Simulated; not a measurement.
# Al3Ru2: a normal mode against strain, part 3 of 4

Aim: map the energy of Al3Ru2 (I4/mmm, No. 139; 5 atoms in the cell) over two coordinates, and find its wells, ridges and stiffness.

DFT PBEsol, scalar-relativistic, plane waves, PAW.

## Step 8: Grid point (−0.10 Å, −4.00 %)

input.yaml

```yaml
crystal:
  lattice:
    - [-1.4751541805, 1.4751541805, 7.1252996315]
    - [1.4751541805, -1.4751541805, 7.1252996315]
    - [1.4751541805, 1.4751541805, -7.1252996315]
  atoms:
    - { symbol: Al, position: [0.0, 0.0, 0.0] }
    - { symbol: Al, position: [0.8062541834, 0.8222325492, 0.0159783658] }
    - { symbol: Al, position: [0.1937458166, 0.1777674508, -0.0159783658] }
    - { symbol: Ru, position: [0.605660792, 0.5731218204, -0.0325389716] }
    - { symbol: Ru, position: [0.394339208, 0.4268781796, 0.0325389716] }
basis:
  ecutwfc: 420
kpoints:
  mp_grid: { grid: [18, 18, 18] }
hamiltonian:
  xc: pbesol
  pseudopotentials: { kind: paw, paw: { folder: soft_1 } }
scf:
  occupations: { method: gaussian, width: 0.15 }
output:
  forces: true
  stress: true
  eigenvalues: true
```

The run is started by

```console
$ dft run input.yaml --threads 4 --pin off --max-ram 8192MiB --backend cpu --events-out ev --progress --plain --runs-dir out
```

What it wrote (excerpt; [...] marks lines left out):

```text
[...]
SCF converged after 8 iterations
Free energy (F): -13209.654820 eV
[...]
E sigma→0 (E₀):  -13209.646222 eV
Entropy (-TS):   -0.017196 eV (-3.439 meV/atom)
Fermi energy:    16.168618 eV
[...]
--- Forces (eV/Å), atoms counted from 1 ---
  atom   1  Al     0.00000000     0.00000000     0.00000000
  atom   2  Al    -0.04782780     0.00000000    -0.16666965
  atom   3  Al     0.04782780     0.00000000     0.16666965
  atom   4  Ru     1.01146381     0.00000000    -0.29390217
  atom   5  Ru    -1.01146381     0.00000000     0.29390217
[...]
--- Stress (GPa, compression-positive) ---
       23.261822       0.000000      -2.561791
        0.000000      24.111019       0.000000
       -2.561791       0.000000      13.170413
  P = ⅓ Tr σ = 20.1811 GPa (201.811 kbar)
--- Band table (eV; the first three rows and the last of 1550) ---
[... band rows left out ...]
[...]
```

Wall time 55 s (4 threads of Arm Neoverse N1, shared host); peak memory 1.8 GiB.

On the map this point reads 0.455 eV.

## Step 9: The run at (−0.10 Å, 1.33 %)

input.yaml: that of step 8 with these lines changed.

```diff
@@ -2,5 +2,5 @@
   lattice:
-    - [-1.4751541805, 1.4751541805, 7.1252996315]
-    - [1.4751541805, -1.4751541805, 7.1252996315]
-    - [1.4751541805, 1.4751541805, -7.1252996315]
+    - [-1.5570559699, 1.5570559699, 7.1252996315]
+    - [1.5570559699, -1.5570559699, 7.1252996315]
+    - [1.5570559699, 1.5570559699, -7.1252996315]
   atoms:
```

The run is started by

```console
$ dft run input.yaml --threads 4 --pin off --max-ram 8192MiB --backend cpu --events-out ev --progress --plain --runs-dir out
```

What it wrote (excerpt; [...] marks lines left out):

```text
[...]
SCF converged after 8 iterations
Free energy (F): -13209.998253 eV
[...]
E sigma→0 (E₀):  -13209.990960 eV
Entropy (-TS):   -0.014585 eV (-2.917 meV/atom)
Fermi energy:    14.183649 eV
[...]
--- Forces (eV/Å), atoms counted from 1 ---
  atom   1  Al     0.00000000     0.00000000     0.00000000
  atom   2  Al    -0.11535811     0.00000000     0.05821160
  atom   3  Al     0.11535811     0.00000000    -0.05821160
  atom   4  Ru     0.71412444     0.00000000     0.09353062
  atom   5  Ru    -0.71412444     0.00000000    -0.09353062
[...]
--- Stress (GPa, compression-positive) ---
       -5.705498       0.000000      -2.450878
        0.000000      -5.112349       0.000000
       -2.450878       0.000000      -2.494156
  P = ⅓ Tr σ = -4.4373 GPa (-44.373 kbar)
--- Band table (eV; the first three rows and the last of 1550) ---
[... band rows left out ...]
[...]
```

Run time: 68 s. Hardware: 4 threads of Arm Neoverse N1, shared host; peak memory 1.9 GiB.

Energy on the map's scale: 0.112 eV.

## Step 10: Grid point (−0.10 Å, −1.33 %)

input.yaml: that of step 9 with these lines changed.

```diff
@@ -2,5 +2,5 @@
   lattice:
-    - [-1.5570559699, 1.5570559699, 7.1252996315]
-    - [1.5570559699, -1.5570559699, 7.1252996315]
-    - [1.5570559699, 1.5570559699, -7.1252996315]
+    - [-1.5161819061, 1.5161819061, 7.1252996315]
+    - [1.5161819061, -1.5161819061, 7.1252996315]
+    - [1.5161819061, 1.5161819061, -7.1252996315]
   atoms:
```

The run is started by

```console
$ dft run input.yaml --threads 4 --pin off --max-ram 8192MiB --backend cpu --events-out ev --progress --plain --runs-dir out
```

What it wrote (excerpt; [...] marks lines left out):

```text
Warning: <dir> the record states the generating functional pbe (its physics header spells it `PBE`), which answers neither for hamiltonian.xc's functional nor for the pbesol family's — results may be inconsistent (PPs are generated against a specific XC)
[...]
Warning: RAYON_NUM_THREADS=4 ignored (pool sized by the plan → 4); use --threads N
[...]
[... 4 set-up lines as earlier in the session ...]
[...]
Fermi energy:    15.127387 eV
[...]
--- Forces (eV/Å), atoms counted from 1 ---
  atom   1  Al     0.00000000     0.00000000     0.00000000
  atom   2  Al    -0.08429863     0.00000000    -0.00627487
  atom   3  Al     0.08429863     0.00000000     0.00627487
  atom   4  Ru     0.85734746     0.00000000    -0.06821736
  atom   5  Ru    -0.85734746     0.00000000     0.06821736
[...]
--- Stress (GPa, compression-positive) ---
        6.904269       0.000000      -2.508100
        0.000000       7.621279      -0.000000
       -2.508100      -0.000000       4.081752
  P = ⅓ Tr σ = 6.2024 GPa (62.024 kbar)
--- Band table (eV; the first three rows and the last of 1550) ---
[... band rows left out ...]
[...]
```

Run time: 61 s. Hardware: 4 threads of Arm Neoverse N1, shared host; peak memory 1.9 GiB.

Energy on the map's scale: 0.126 eV.

## Step 11: Point (−0.10 Å, 2.67 %)

input.yaml: that of step 10 with these lines changed.

```diff
@@ -2,5 +2,5 @@
   lattice:
-    - [-1.5161819061, 1.5161819061, 7.1252996315]
-    - [1.5161819061, -1.5161819061, 7.1252996315]
-    - [1.5161819061, 1.5161819061, -7.1252996315]
+    - [-1.5776466636, 1.5776466636, 7.1252996315]
+    - [1.5776466636, -1.5776466636, 7.1252996315]
+    - [1.5776466636, 1.5776466636, -7.1252996315]
   atoms:
```

The run is started by

```console
$ dft run input.yaml --threads 4 --pin off --max-ram 8192MiB --backend cpu --events-out ev --progress --plain --runs-dir out
```

What it wrote (excerpt; [...] marks lines left out):

```text
Warning: <dir> the record states the generating functional pbe (its physics header spells it `PBE`), which answers neither for hamiltonian.xc's functional nor for the pbesol family's — results may be inconsistent (PPs are generated against a specific XC)
[...]
Warning: RAYON_NUM_THREADS=4 ignored (pool sized by the plan → 4); use --threads N
[...]
[... 4 set-up lines as earlier in the session ...]
[...]
Fermi energy:    13.738873 eV
[...]
--- Forces (eV/Å), atoms counted from 1 ---
  atom   1  Al     0.00000000     0.00000000     0.00000000
  atom   2  Al    -0.12910565     0.00000000     0.06366925
  atom   3  Al     0.12910565     0.00000000    -0.06366925
  atom   4  Ru     0.64620435     0.00000000     0.15584274
  atom   5  Ru    -0.64620435     0.00000000    -0.15584274
[...]
--- Stress (GPa, compression-positive) ---
      -10.876140       0.000000      -2.418639
        0.000000     -10.339815       0.000000
       -2.418639       0.000000      -5.093964
  P = ⅓ Tr σ = -8.7700 GPa (-87.700 kbar)
--- Band table (eV; the first three rows and the last of 1550) ---
[... band rows left out ...]
[...]
```

Wall time 68 s (4 threads of Arm Neoverse N1, shared host); peak memory 2 GiB.

Energy on the map's scale: 0.205 eV.

## Step 12: Grid point (−0.10 Å, 0.00 %)

input.yaml: that of step 11 with these lines changed.

```diff
@@ -2,5 +2,5 @@
   lattice:
-    - [-1.5776466636, 1.5776466636, 7.1252996315]
-    - [1.5776466636, -1.5776466636, 7.1252996315]
-    - [1.5776466636, 1.5776466636, -7.1252996315]
+    - [-1.536618938, 1.536618938, 7.1252996315]
+    - [1.536618938, -1.536618938, 7.1252996315]
+    - [1.536618938, 1.536618938, -7.1252996315]
   atoms:
@@ -24 +24,5 @@
   eigenvalues: true
+  write_density: true
+  write_potential: true
+  elf: true
+  volumetric_format: npy
```

The run is started by

```console
$ dft run input.yaml --threads 4 --pin off --max-ram 8192MiB --backend cpu --events-out ev --progress --plain --runs-dir out
```

What it wrote:

```text
Warning: <dir> the record states the generating functional pbe (its physics header spells it `PBE`), which answers neither for hamiltonian.xc's functional nor for the pbesol family's — results may be inconsistent (PPs are generated against a specific XC)
Warning: <dir> the record states the generating functional pbe (its physics header spells it `PBE`), which answers neither for hamiltonian.xc's functional nor for the pbesol family's — results may be inconsistent (PPs are generated against a specific XC)
Warning: RAYON_NUM_THREADS=4 ignored (pool sized by the plan → 4); use --threads N
basis.fft_grid_basis auto: the FFT boxes are laid along the combinations [[1, -1, 0], [0, 1, 0], [1, 0, 1]] of the cell's own vectors, 4.346, 7.449 and 3.073 Å long. The dense box has 30×50×24 points. Along the cell's own vectors, as sized, it would have 50×50×50, 3.47 times as many. Of the 4 symmetry operations that the crystal satisfies within crystal.symmetry.tolerance (time reversal apart; of a slab, those that keep its plane) the dense box along the cell's own vectors carries 4, and the one as laid loses 2 of those. basis.fft_grid_basis: typed keeps the cell's own vectors: state it where this run's energies or levels are differenced outside the engine with another run's, or held beside a run that keeps those vectors. Those combinations have planes normal to reciprocal vector 3, as the cell's own vectors have. Each planar average written beside output.write_density, output.write_potential has a row for each plane of the box: 24. The volumetric files lie along those combinations, not along the cell's own vectors: a cube or XSF file states them, and fields.json those of NumPy files.
[... 7 set-up lines as earlier in the session ...]
Crystal: 5 atoms, lattice volume = 67.297 Å³
Basis set: ecut = 420 eV, 1315 PW (Γ), FFT grids on a1−a2, a2, a1+a3, exchange–correlation on 60×100×48 points (8 copies of the dense FFT grid, shifted against one another)
Bands: 26, of which v1, the nominal top of the filled ones, is band 21 counted from 1 (20 counted from 0)
[... 1 set-up line as earlier in the session ...]
Space group: C2/m (ITA 12), of the structure as read, at distance tolerance 4.1e-5 Å
k-points: 1550 of 5832
[... 10 set-up lines as earlier in the session ...]
SCF iter   1: F=—  HF=-13212.776964 eV  |F-HF|=—  |Δ(HF+E_count)|=         —  Δρ=1.22e-1  dr2=1.51e1  ethr=3.10e-3  ⟨swp⟩=6.2  Hψ=181980  notcnv=0
preconditioner: auto → Kerker (q_TF=auto, 2.512 Å⁻¹)  [metal: Δε(μ)=0.000 eV  Ē_g=6.722 eV  σ=0.150 eV  W_gap=0.00  n_scr=20 (ndim 8)  ℏωp=22.6 eV  f_vac=0.000  D(μ)=3.25/eV (n_scr^D=26)]
SCF iter   2: F=—  HF=-13210.582142 eV  |F-HF|=—  |Δ(HF+E_count)|=    2.19e0  Δρ=5.41e-2  dr2=3.02e0  ethr=3.10e-3  ⟨swp⟩=2.5  Hψ=86648  notcnv=0  defer=1596
SCF iter   3: F=—  HF=-13210.040505 eV  |F-HF|=—  |Δ(HF+E_count)|=   5.42e-1  Δρ=8.35e-3  dr2=6.05e-2  ethr=3.10e-3  ⟨swp⟩=2.2  Hψ=62679  notcnv=0  defer=1596
SCF iter   4: F=—  HF=-13210.027540 eV  |F-HF|=—  |Δ(HF+E_count)|=   1.30e-2  Δρ=1.51e-3  dr2=2.78e-3  ethr=1.48e-4  ⟨swp⟩=1.1  Hψ=55161  notcnv=0  defer=1588
SCF iter   5: F=—  HF=-13210.026686 eV  |F-HF|=—  |Δ(HF+E_count)|=   8.54e-4  Δρ=3.98e-4  dr2=1.42e-4  ethr=6.78e-6  ⟨swp⟩=2.1  Hψ=56966  notcnv=0  defer=1588
SCF iter   6: F=—  HF=-13210.026633 eV  |F-HF|=—  |Δ(HF+E_count)|=   5.34e-5  Δρ=8.59e-5  dr2=7.12e-6  ethr=3.45e-7  ⟨swp⟩=2.0  Hψ=56097  notcnv=0  defer=1588
SCF iter   7: F=—  HF=-13210.026614 eV  |F-HF|=—  |Δ(HF+E_count)|=   1.90e-5  Δρ=2.40e-5  dr2=4.48e-7  ethr=1.74e-8  ⟨swp⟩=2.2  Hψ=60707  notcnv=0  defer=1588
SCF iter   8: F=-13210.026614 eV  HF=-13210.026614 eV  |F-HF|=1.77e-8  |Δ(HF+E_count)|=   1.50e-7  Δρ=4.28e-6  dr2=2.04e-8  ethr=2.44e-10  ⟨swp⟩=12.8  Hψ=276712  notcnv=0
SCF 1 converged in 8 iterations: F = -13210.026614 eV  dr2 = 2.04e-8
SCF converged after 8 iterations
Free energy (F): -13210.026614 eV
Harris-Foulkes:  -13210.026614 eV  (|F-HF|=1.77e-8)
Internal energy: -13210.011550 eV  (E = F + TS)
E sigma→0 (E₀):  -13210.019082 eV
Entropy (-TS):   -0.015064 eV (-3.013 meV/atom)
Fermi energy:    14.644721 eV
--- Per-component energies (eV) ---
  E_band       = -269.055455
  E_kinetic    = 1002.225682
  E_local      = -4108.903824  (includes V_loc(G=0)·N_el)
  E_nonlocal   = 864.792051
  E_hartree    = 1543.168379
  E_xc         = -455.619379
  E_vxc        = -523.831324  (∫ρ·V_xc dr)
  E_paw        = -8254.194279  (= ΣΔE_a)
  E_vpaw       = -589.685808  (= ΣTr[D̂ρ^β])
  E_aug_tail   = 0.001291  (compensation charges beyond the density's cutoff)
  E_ewald      = -3802.045481
  E_core_change = 0.564011  (= ΣΔE_core)
  E_smearing   = -0.015064  (= −TS)
  E_closure    = -0.000000  (closes the sum)
  Σ components = -13210.026614   (vs F -13210.026614, Δ=0.00e0)
--- Forces (eV/Å), atoms counted from 1 ---
  atom   1  Al     0.00000000     0.00000000     0.00000000
  atom   2  Al    -0.10047157     0.00000000     0.03611470
  atom   3  Al     0.10047157     0.00000000    -0.03611470
  atom   4  Ru     0.78431750     0.00000000     0.01967613
  atom   5  Ru    -0.78431750     0.00000000    -0.01967613
  max |Σ_I F_I| component: 0.00e0 eV/Å
--- Stress (GPa, compression-positive) ---
        0.184007       0.000000      -2.480549
        0.000000       0.837707       0.000000
       -2.480549       0.000000       0.530790
  P = ⅓ Tr σ = 0.5175 GPa (5.175 kbar)
--- Band table (eV; the first three rows and the last of 1550) ---
  k-point 0: bands = ["-57.1473", "-57.1404", "-27.2374", "-27.1759", "-27.1692", "-27.1611", "-27.1589", "-27.1320", "4.2852", "7.2437", "7.4466", "10.9263", "11.1532", "11.4094", "13.0746", "13.2579", "13.3571", "13.7794", "13.7795", "14.4267", "14.5572", "18.0632", "19.3094", "20.0153", "20.0707", "20.3657"]
  k-point 1: bands = ["-57.1467", "-57.1398", "-27.2363", "-27.1795", "-27.1737", "-27.1655", "-27.1631", "-27.1320", "4.3907", "7.3074", "7.5622", "10.9678", "11.1925", "11.4404", "13.0327", "13.2025", "13.3487", "13.6909", "13.7458", "14.2820", "14.4309", "18.1960", "19.2666", "19.4007", "19.7584", "20.4197"]
  k-point 2: bands = ["-57.1448", "-57.1379", "-27.2335", "-27.1907", "-27.1864", "-27.1782", "-27.1751", "-27.1312", "4.7027", "7.4943", "7.8985", "11.0880", "11.3075", "11.5192", "12.8599", "13.0274", "13.3825", "13.4935", "13.6507", "13.8781", "14.0798", "18.4468", "18.5156", "19.2998", "19.5505", "19.9909"]
  k-point 1549: bands = ["-57.1473", "-57.1404", "-27.2357", "-27.1762", "-27.1692", "-27.1611", "-27.1588", "-27.1334", "4.7559", "5.5650", "9.3347", "10.5724", "11.0653", "11.5176", "12.7030", "13.0394", "13.0815", "14.0913", "14.1159", "14.4451", "14.5411", "16.9814", "18.9774", "19.1125", "20.3789", "21.7262"]
```

Run time: 94 s. Hardware: 4 threads of Arm Neoverse N1, shared host; peak memory 1.9 GiB.

Axes a, b and c in the maps are those of this run's conventional cell (a, b, c = 14.578, 3.073, 3.073 Å).

Density in a lattice plane of the grid's cell (edges 14.58 and 3.07 Å, at 0.000 of the third edge), which holds Al and Ru.

Ten even steps from '0' (0.05 e/Å³) to '9' (9.80 e/Å³):
```
000000000000002400000000
000000000000008910000000
000000000560006500000000
000000001980000000000000
000000000420000000000000
000000000000000000000000
```
Columns run along the first of these edges and rows up along the second, over one cell in 24 and 6 even steps from the bottom left corner. Atoms in the plane (fractional): Al at (0.00, 0.00), Al at (0.19, 0.21), Al at (0.81, 0.79), Ru at (0.39, 0.36), Ru at (0.61, 0.64).

ELF in the same plane.

Ten even steps from ' ' (0.03) to '@' (0.75):
```
  ********++--++++======++--**##==****..  ++**::
++**++++++++==++==::--::==--####==****  ..**++**
++++++++**==**##--##%%--==--%%##--##**==**++++++
++**++**..  ****==####--==::--::==++==++++++++**
  ::**++  ..****==##**--++======++++--++********
@@..****--::++**==::::==++==::::==**++::--****..
```
Columns run along the first of these edges and rows up along the second, over one cell in 24 and 6 even steps from the bottom left corner. Atoms in the plane (fractional): Al at (0.00, 0.00), Al at (0.19, 0.21), Al at (0.81, 0.79), Ru at (0.39, 0.36), Ru at (0.61, 0.64).

Both are smooth fields of the valence electrons: close to the nuclei they are not physical.

The highest ELF values outside the cores: 0.69 on the Al–Ru line, 1.1 Å from Al; 0.59 beside Al, off the lines to its neighbours, 1.0 Å from Al.

On the map this point reads 0.083 eV.

## Step 13: A further run, with the input changed

input.yaml: that of step 12 with these lines changed.

```diff
@@ -17,12 +17,12 @@
   xc: pbesol
-  pseudopotentials: { kind: paw, paw: { folder: soft_1 } }
+  pseudopotentials: { kind: nc }
 scf:
   occupations: { method: gaussian, width: 0.15 }
+  max_iter: 60
 output:
   forces: true
+  eigenvalues: true
   stress: true
-  eigenvalues: true
-  write_density: true
-  write_potential: true
-  elf: true
-  volumetric_format: npy
+magnetization:
+  spin_polarized: true
+  spin_orbit: true
```

The run is started by

```console
$ dft run input.yaml --threads 4 --pin off --max-ram 8192MiB --backend cpu --events-out ev --progress --plain --runs-dir out
```

What it wrote:

```text
Error: 2 input errors — fix all and re-run
  1. inconsistent input (magnetization.spin_orbit, magnetization.noncollinear): true requires noncollinear: true — spin–orbit coupling acts on 2-spinor wavefunctions; set both flags
  2. inconsistent input (magnetization.spin_orbit, hamiltonian.pseudopotentials.kind): true requires a fully-relativistic hamiltonian.pseudopotentials.kind (nc_fr or paw_fr), or kind: all_electron without datasets and paw, which then solves Dirac's equation on LAPW. paw_fr resolves this project's PAW files (source: dft) by j as it reads them
```

Run time: 0.04 s. Hardware: 4 threads of Arm Neoverse N1, shared host; peak memory 0.03 GiB.

## Step 14: Reading the log

The program refused the input before any cycle. Its message: «2 input errors — fix all and re-run 1. inconsistent input (magnetization.spin_orbit, magnetization.noncollinear): true requires noncollinear: true — spin–orbit coupling acts on 2-spinor wavefunctions; set both flags»

Look at the input: magnetization.spin_orbit is true. Spin-orbit coupling needs two-component spinors and fully relativistic potentials, and the input doesn't provide both.

What to do: delete magnetization.spin_orbit (the default then holds).

## Step 15: Point (−0.10 Å, −2.67 %)

input.yaml: that of step 12 with these lines changed.

```diff
@@ -2,5 +2,5 @@
   lattice:
-    - [-1.536618938, 1.536618938, 7.1252996315]
-    - [1.536618938, -1.536618938, 7.1252996315]
-    - [1.536618938, 1.536618938, -7.1252996315]
+    - [-1.4955912124, 1.4955912124, 7.1252996315]
+    - [1.4955912124, -1.4955912124, 7.1252996315]
+    - [1.4955912124, 1.4955912124, -7.1252996315]
   atoms:
@@ -24,5 +24 @@
   eigenvalues: true
-  write_density: true
-  write_potential: true
-  elf: true
-  volumetric_format: npy
```

The run is started by

```console
$ dft run input.yaml --threads 4 --pin off --max-ram 8192MiB --backend cpu --events-out ev --progress --plain --runs-dir out
```

What it wrote (excerpt; [...] marks lines left out):

```text
[...]
SCF converged after 8 iterations
Free energy (F): -13209.862619 eV
[...]
E sigma→0 (E₀):  -13209.854337 eV
Entropy (-TS):   -0.016564 eV (-3.313 meV/atom)
Fermi energy:    15.637408 eV
[...]
--- Forces (eV/Å), atoms counted from 1 ---
  atom   1  Al     0.00000000     0.00000000     0.00000000
  atom   2  Al    -0.06666889     0.00000000    -0.07315031
  atom   3  Al     0.06666889     0.00000000     0.07315031
  atom   4  Ru     0.93363699     0.00000000    -0.17278124
  atom   5  Ru    -0.93363699     0.00000000     0.17278124
[...]
--- Stress (GPa, compression-positive) ---
       14.602092       0.000000      -2.534825
        0.000000      15.384895       0.000000
       -2.534825       0.000000       8.284220
  P = ⅓ Tr σ = 12.7571 GPa (127.571 kbar)
--- Band table (eV; the first three rows and the last of 1550) ---
[... band rows left out ...]
[...]
```

Run time: 58 s. Hardware: 4 threads of Arm Neoverse N1, shared host; peak memory 1.8 GiB.

Energy on the map's scale: 0.247 eV.

## Step 16: Energy over the grid

28 points were computed, 21 more follow by symmetry. Energies in eV, from the relaxed high-symmetry cell:

```
equal normal strain along x and y (%) ↓, amplitude of mode 4 (145 cm⁻¹), largest displacement in the unstrained cell (Å) →  −0.15  −0.10  −0.05   0.00   0.05   0.10   0.15
                                                                                                                      4.00  0.438  0.354  0.303  0.286  0.303  0.354  0.438
                                                                                                                      2.67  0.296  0.205  0.150  0.132  0.150  0.205  0.296
                                                                                                                      1.33  0.209  0.112  0.053  0.034  0.053  0.112  0.209
                                                                                                                      0.00  0.188  0.083  0.021  0.000  0.021  0.083  0.188
                                                                                                                     −1.33  0.236  0.126  0.059  0.037  0.059  0.126  0.236
                                                                                                                     −2.67  0.365  0.247  0.177  0.153  0.177  0.247  0.365
                                                                                                                     −4.00  0.579  0.455  0.381  0.356  0.381  0.455  0.579
```

On the same grid, pressure (GPa):

| equal normal strain along x and y (%) ↓, amplitude of mode 4 (145 cm⁻¹), largest displacement in the unstrained cell (Å) → | −0.15 | −0.10 | −0.05 | 0.00 | 0.05 | 0.10 | 0.15 |
| --- | --- | --- | --- | --- | --- | --- | --- |
| 4.00 | −12.0 | −12.5 | −12.8 | −12.9 | −12.8 | −12.5 | −12.0 |
| 2.67 | −8.2 | −8.8 | −9.1 | −9.2 | −9.1 | −8.8 | −8.2 |
| 1.33 | −3.8 | −4.4 | −4.8 | −4.9 | −4.8 | −4.4 | −3.8 |
| 0.00 | 1.1 | 0.5 | 0.1 | 0.0 | 0.1 | 0.5 | 1.1 |
| −1.33 | 6.8 | 6.2 | 5.8 | 5.7 | 5.8 | 6.2 | 6.8 |
| −2.67 | 13.4 | 12.8 | 12.3 | 12.2 | 12.3 | 12.8 | 13.4 |
| −4.00 | 20.9 | 20.2 | 19.8 | 19.6 | 19.8 | 20.2 | 20.9 |

(Continued in part 4 of 4.)
